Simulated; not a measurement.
# CH3BrSSi (singlet): relaxing a cheap start

Where does this start of CH3BrSSi (singlet) end when it is relaxed?

The runs use an electronic-structure code, Gaussian basis; RKS PBE0/def2-SVP.

## (1) The system as given

7 atoms, charge 0, spin multiplicity 1.

Atoms are counted from 1 here; the program's logs count them from 0.

Bond lengths: C1–S2 1.743 Å, C1–H5 1.131 Å, C1–H6 1.126 Å, C1–H7 1.100 Å, S2–Si3 2.149 Å, Si3–Br4 2.227 Å. Angles: S2–C1–H5 111.0°, S2–C1–H6 113.7°, S2–C1–H7 114.3°, H5–C1–H6 102.7°, H5–C1–H7 106.4°, H6–C1–H7 107.9°, C1–S2–Si3 103.4°, S2–Si3–Br4 107.3°.

Geometry (Å):

```mol
CH3BrSSi
  3D, bonds by distance, orders not assigned

  7  6  0  0  0  0  0  0  0  0999 V2000
   -0.1636    0.7762   -0.5202 C   0  0
    0.9916   -0.4874   -0.8475 S   0  0
    0.2616   -2.1438    0.3101 Si  0  0
    0.3209   -1.5316    2.4503 Br  0  0
    0.0422    1.6880   -1.1565 H   0  0
   -1.2193    0.5086   -0.8054 H   0  0
   -0.1723    1.1220    0.5235 H   0  0
  1  2  8  0
  1  5  8  0
  1  6  8  0
  1  7  8  0
  2  3  8  0
  3  4  8  0
M  END
```

The start is a generated structure. Sticks and bond lists go by distance. No spin-orbit coupling is included. 

## (2) Relaxation

in.yaml reads:

```yaml
crystal:
  periodic: [false, false, false]
  atoms:
    - {symbol: C, position_ang: [-0.163600, 0.776200, -0.520200]}
    - {symbol: S, position_ang: [0.991600, -0.487400, -0.847500]}
    - {symbol: Si, position_ang: [0.261600, -2.143800, 0.310100]}
    - {symbol: Br, position_ang: [0.320900, -1.531600, 2.450300]}
    - {symbol: H, position_ang: [0.042200, 1.688000, -1.156500]}
    - {symbol: H, position_ang: [-1.219300, 0.508600, -0.805400]}
    - {symbol: H, position_ang: [-0.172300, 1.122000, 0.523500]}
basis:
  gaussian: {orbitals: def2-SVP}
hamiltonian: {xc: pbe0}
relax: {f_tol: 0.01, max_steps: 150}
```

Started as:

```
dft run in.yaml --threads 1 --pin off --events-out ev --progress --plain --max-ram 16896MiB --backend cuda --devices 0, --max-vram 18GiB
```

Output:

```text
Functional definition: PBE0
  name "PBE0"
  cite "Adamo & Barone, J. Chem. Phys. 110, 6158 (1999) doi:10.1063/1.478522"
  cite "Perdew, Burke & Ernzerhof, Phys. Rev. Lett. 77, 3865 (1996) doi:10.1103/PhysRevLett.77.3865"
  parent pbe
  parameter a = 0.25
  parameter kappa = 0.804
  parameter beta = 0.06672455060314922
  exchange = (1 - a)*pbe_x(kappa = kappa, mu = beta*pi^2/3) + a*exact_x
  correlation = pbe_c(beta = beta)
1008 factors; integrals over basis functions are off by at most 3.6e-4 eV
mean field evaluation 1: about -89811.5025 eV, gradient 3.2e1 eV
mean field evaluation 2: about -89809.6832 eV, gradient 4.0e1 eV
mean field evaluation 4: about -89814.1667 eV, gradient 1.5e0 eV
mean field evaluation 8: about -89814.1835 eV, gradient 2.3e-2 eV
mean field evaluation 16: about -89814.1835 eV, gradient 1.5e-5 eV
mean field -89814.18346258 eV, -3300.6103640099 hartree, gradient 1.5e-5 eV, S^2 0.000000; 0 other end points of the search recorded, 0 dependent functions left out
the calculation of the forces begins
reference -89814.18348725 eV, -3300.6103649162 hartree; 37, 37 occupied and 60, 60 virtual orbitals, 1008 factors
relax step   1: F+E_penalty+E_count = -89814.18346258 eV  Δ(F+E_penalty+E_count) = +0.000e0 eV  max|allowed force component| = 2.249e0 eV/Å  Δτ_max = 0.0000 Å  (26 SCF iters, accepted)
these checks for a lower state are left out or cut short: starts, cluster_reference, orbital_swaps, neighbouring_geometries, increment
1008 factors; integrals over basis functions are off by at most 3.4e-4 eV
mean field -89814.39413391 eV, -3300.6181060383 hartree, gradient 1.7e-5 eV, S^2 0.000000; 0 other end points of the search recorded, 0 dependent functions left out
the calculation of the forces begins
reference -89814.39415832 eV, -3300.6181069353 hartree; 37, 37 occupied and 60, 60 virtual orbitals, 1008 factors
relax step   2: F+E_penalty+E_count = -89814.39413391 eV  Δ(F+E_penalty+E_count) = -2.107e-1 eV  max|allowed force component| = 1.212e0 eV/Å  Δτ_max = 0.1723 Å  (31 SCF iters, accepted)
these checks for a lower state are left out or cut short: starts, cluster_reference, orbital_swaps, neighbouring_geometries, increment
1008 factors; integrals over basis functions are off by at most 3.6e-4 eV
mean field -89814.53091085 eV, -3300.6231324981 hartree, gradient 7.6e-6 eV, S^2 0.000000; 0 other end points of the search recorded, 0 dependent functions left out
the calculation of the forces begins
reference -89814.53093549 eV, -3300.6231334036 hartree; 37, 37 occupied and 60, 60 virtual orbitals, 1008 factors
relax step   3: F+E_penalty+E_count = -89814.53091085 eV  Δ(F+E_penalty+E_count) = -1.368e-1 eV  max|allowed force component| = 9.714e-1 eV/Å  Δτ_max = 0.1950 Å  (34 SCF iters, accepted)
these checks for a lower state are left out or cut short: starts, cluster_reference, orbital_swaps, neighbouring_geometries, increment
1008 factors; integrals over basis functions are off by at most 3.5e-4 eV
mean field evaluation 32: about -89814.2635 eV, gradient 9.9e0 eV
mean field -89814.64207496 eV, -3300.6272177037 hartree, gradient 1.3e-5 eV, S^2 0.000000; 0 other end points of the search recorded, 0 dependent functions left out
the calculation of the forces begins
reference -89814.64209950 eV, -3300.6272186058 hartree; 37, 37 occupied and 60, 60 virtual orbitals, 1008 factors
relax step   4: F+E_penalty+E_count = -89814.64207496 eV  Δ(F+E_penalty+E_count) = -1.112e-1 eV  max|allowed force component| = 1.432e0 eV/Å  Δτ_max = 0.1902 Å  (30 SCF iters, accepted)
these checks for a lower state are left out or cut short: starts, cluster_reference, orbital_swaps, neighbouring_geometries, increment
1008 factors; integrals over basis functions are off by at most 3.5e-4 eV
mean field -89814.71781662 eV, -3300.6300011586 hartree, gradient 1.1e-5 eV, S^2 0.000000; 0 other end points of the search recorded, 0 dependent functions left out
the calculation of the forces begins
reference -89814.71784077 eV, -3300.6300020460 hartree; 37, 37 occupied and 60, 60 virtual orbitals, 1008 factors
relax step   5: F+E_penalty+E_count = -89814.71781662 eV  Δ(F+E_penalty+E_count) = -7.574e-2 eV  max|allowed force component| = 8.620e-1 eV/Å  Δτ_max = 0.1943 Å  (30 SCF iters, accepted)
these checks for a lower state are left out or cut short: starts, cluster_reference, orbital_swaps, neighbouring_geometries, increment
1008 factors; integrals over basis functions are off by at most 3.5e-4 eV
mean field -89814.76635404 eV, -3300.6317848759 hartree, gradient 1.8e-5 eV, S^2 0.000000; 0 other end points of the search recorded, 0 dependent functions left out
the calculation of the forces begins
reference -89814.76637861 eV, -3300.6317857789 hartree; 37, 37 occupied and 60, 60 virtual orbitals, 1008 factors
relax step   6: F+E_penalty+E_count = -89814.76635404 eV  Δ(F+E_penalty+E_count) = -4.854e-2 eV  max|allowed force component| = 2.965e-1 eV/Å  Δτ_max = 0.1611 Å  (29 SCF iters, accepted)
these checks for a lower state are left out or cut short: starts, cluster_reference, orbital_swaps, neighbouring_geometries, increment
1008 factors; integrals over basis functions are off by at most 3.4e-4 eV
mean field -89814.77063150 eV, -3300.6319420696 hartree, gradient 7.0e-5 eV, S^2 0.000000; 0 other end points of the search recorded, 0 dependent functions left out
the calculation of the forces begins
reference -89814.77065593 eV, -3300.6319429672 hartree; 37, 37 occupied and 60, 60 virtual orbitals, 1008 factors
relax step   7: F+E_penalty+E_count = -89814.77063150 eV  Δ(F+E_penalty+E_count) = -4.277e-3 eV  max|allowed force component| = 3.949e-1 eV/Å  Δτ_max = 0.0711 Å  (26 SCF iters, accepted)
these checks for a lower state are left out or cut short: starts, cluster_reference, orbital_swaps, neighbouring_geometries, increment
1008 factors; integrals over basis functions are off by at most 3.5e-4 eV
mean field -89814.77703586 eV, -3300.6321774253 hartree, gradient 6.9e-5 eV, S^2 0.000000; 0 other end points of the search recorded, 0 dependent functions left out
the calculation of the forces begins
reference -89814.77706028 eV, -3300.6321783228 hartree; 37, 37 occupied and 60, 60 virtual orbitals, 1008 factors
relax step   8: F+E_penalty+E_count = -89814.77703586 eV  Δ(F+E_penalty+E_count) = -6.404e-3 eV  max|allowed force component| = 3.271e-2 eV/Å  Δτ_max = 0.0251 Å  (26 SCF iters, accepted)
these checks for a lower state are left out or cut short: starts, cluster_reference, orbital_swaps, neighbouring_geometries, increment
1008 factors; integrals over basis functions are off by at most 3.5e-4 eV
mean field evaluation 64: about -89814.7770 eV, gradient 2.4e-1 eV
mean field -89814.77721062 eV, -3300.6321838477 hartree, gradient 2.3e-5 eV, S^2 0.000000; 0 other end points of the search recorded, 0 dependent functions left out
the calculation of the forces begins
reference -89814.77723502 eV, -3300.6321847443 hartree; 37, 37 occupied and 60, 60 virtual orbitals, 1008 factors
relax step   9: F+E_penalty+E_count = -89814.77721062 eV  Δ(F+E_penalty+E_count) = -1.748e-4 eV  max|allowed force component| = 1.238e-2 eV/Å  Δτ_max = 0.0076 Å  (23 SCF iters, accepted)
these checks for a lower state are left out or cut short: starts, cluster_reference, orbital_swaps, neighbouring_geometries, increment
1008 factors; integrals over basis functions are off by at most 3.5e-4 eV
mean field -89814.77722141 eV, -3300.6321842441 hartree, gradient 3.1e-5 eV, S^2 0.000000; 0 other end points of the search recorded, 0 dependent functions left out
the calculation of the forces begins
reference -89814.77724580 eV, -3300.6321851405 hartree; 37, 37 occupied and 60, 60 virtual orbitals, 1008 factors
relax step  10: F+E_penalty+E_count = -89814.77722141 eV  Δ(F+E_penalty+E_count) = -1.079e-5 eV  max|allowed force component| = 4.091e-3 eV/Å  Δτ_max = 0.0018 Å  (21 SCF iters, accepted)
1008 factors; integrals over basis functions are off by at most 3.5e-4 eV
mean field -89814.77722141 eV, -3300.6321842441 hartree, gradient 3.1e-5 eV, S^2 0.000000; 1 other end points of the search recorded, 0 dependent functions left out
the calculation of the forces begins
reference -89814.77724580 eV, -3300.6321851405 hartree; 37, 37 occupied and 60, 60 virtual orbitals, 1008 factors
Total energy: -89814.77724580 eV, -3300.6321851405 hartree
Atom 0 at    -0.215450     0.800021    -0.481809 Å, force     0.004091     0.001008     0.003595 eV/Å
Atom 1 at     0.614592    -0.693981    -1.096995 Å, force    -0.000424     0.000371    -0.000997 eV/Å
Atom 2 at     0.857097    -2.204727     0.391656 Å, force     0.000769    -0.001781     0.000642 eV/Å
Atom 3 at    -0.055820    -1.275308     2.259275 Å, force    -0.000370     0.000245     0.000023 eV/Å
Atom 4 at     0.206417     1.653867    -1.028575 Å, force    -0.001185    -0.000350     0.000205 eV/Å
Atom 5 at    -1.292151     0.729192    -0.686620 Å, force    -0.001422     0.000297     0.000087 eV/Å
Atom 6 at    -0.053586     0.922936     0.597368 Å, force    -0.001459     0.000210    -0.003554 eV/Å
Dipole moment:    -0.107668     0.297167    -0.108663 e Å
```

Wall time 22 s (1 × NVIDIA H100 80GB HBM3 with 1 thread of AMD EPYC 7R13 (Zen 3), shared host); peak host memory 0.83 GiB.

Step by step:

```csv
step,energy from step 1 (eV),largest force component (eV/Å)
1,0.0000,2.2490
2,-0.2107,1.2118
3,-0.3474,0.9714
4,-0.4586,1.4324
5,-0.5344,0.8620
6,-0.5829,0.2965
7,-0.5872,0.3949
8,-0.5936,0.0327
9,-0.5937,0.0124
10,-0.5938,0.0041
```

Bond lengths before and after, largest changes first:

```csv
bond,before (Å),after (Å),change (Å)
C1–S2,1.743,1.816,+0.073
Si3–Br4,2.227,2.277,+0.050
C1–H5,1.131,1.098,-0.033
C1–H6,1.126,1.098,-0.028
S2–Si3,2.149,2.135,-0.014
C1–H7,1.100,1.098,-0.001
```

Mulliken charges at the end point, from the report:

| atom | value (e) |
| --- | --- |
| C1 | -0.17 |
| S2 | -0.24 |
| Si3 | 0.38 |
| Br4 | -0.28 |
| H5 | 0.10 |
| H6 | 0.11 |
| H7 | 0.10 |

At the end: Bond lengths: C1–S2 1.816 Å, C1–H5 1.098 Å, C1–H6 1.098 Å, C1–H7 1.098 Å, S2–Si3 2.135 Å, Si3–Br4 2.277 Å. Angles: S2–C1–H5 107.2°, S2–C1–H6 109.4°, S2–C1–H7 110.9°, H5–C1–H6 109.5°, H5–C1–H7 110.2°, H6–C1–H7 109.6°, C1–S2–Si3 113.4°, S2–Si3–Br4 103.7°.

## (3) Results

```
                  quantity           value
                     steps              10
             energy gained        0.594 eV
shift from the start (rms)         0.383 Å
              total energy  -89814.7772 eV
             dipole moment          1.61 D
```

**Reading.** The bonds of the start are those of the end. C1–S2 went from 1.743 to 1.816 Å. No vibrations were run, so this is a stationary point, not a proven minimum, and this spin need not be the ground state's.
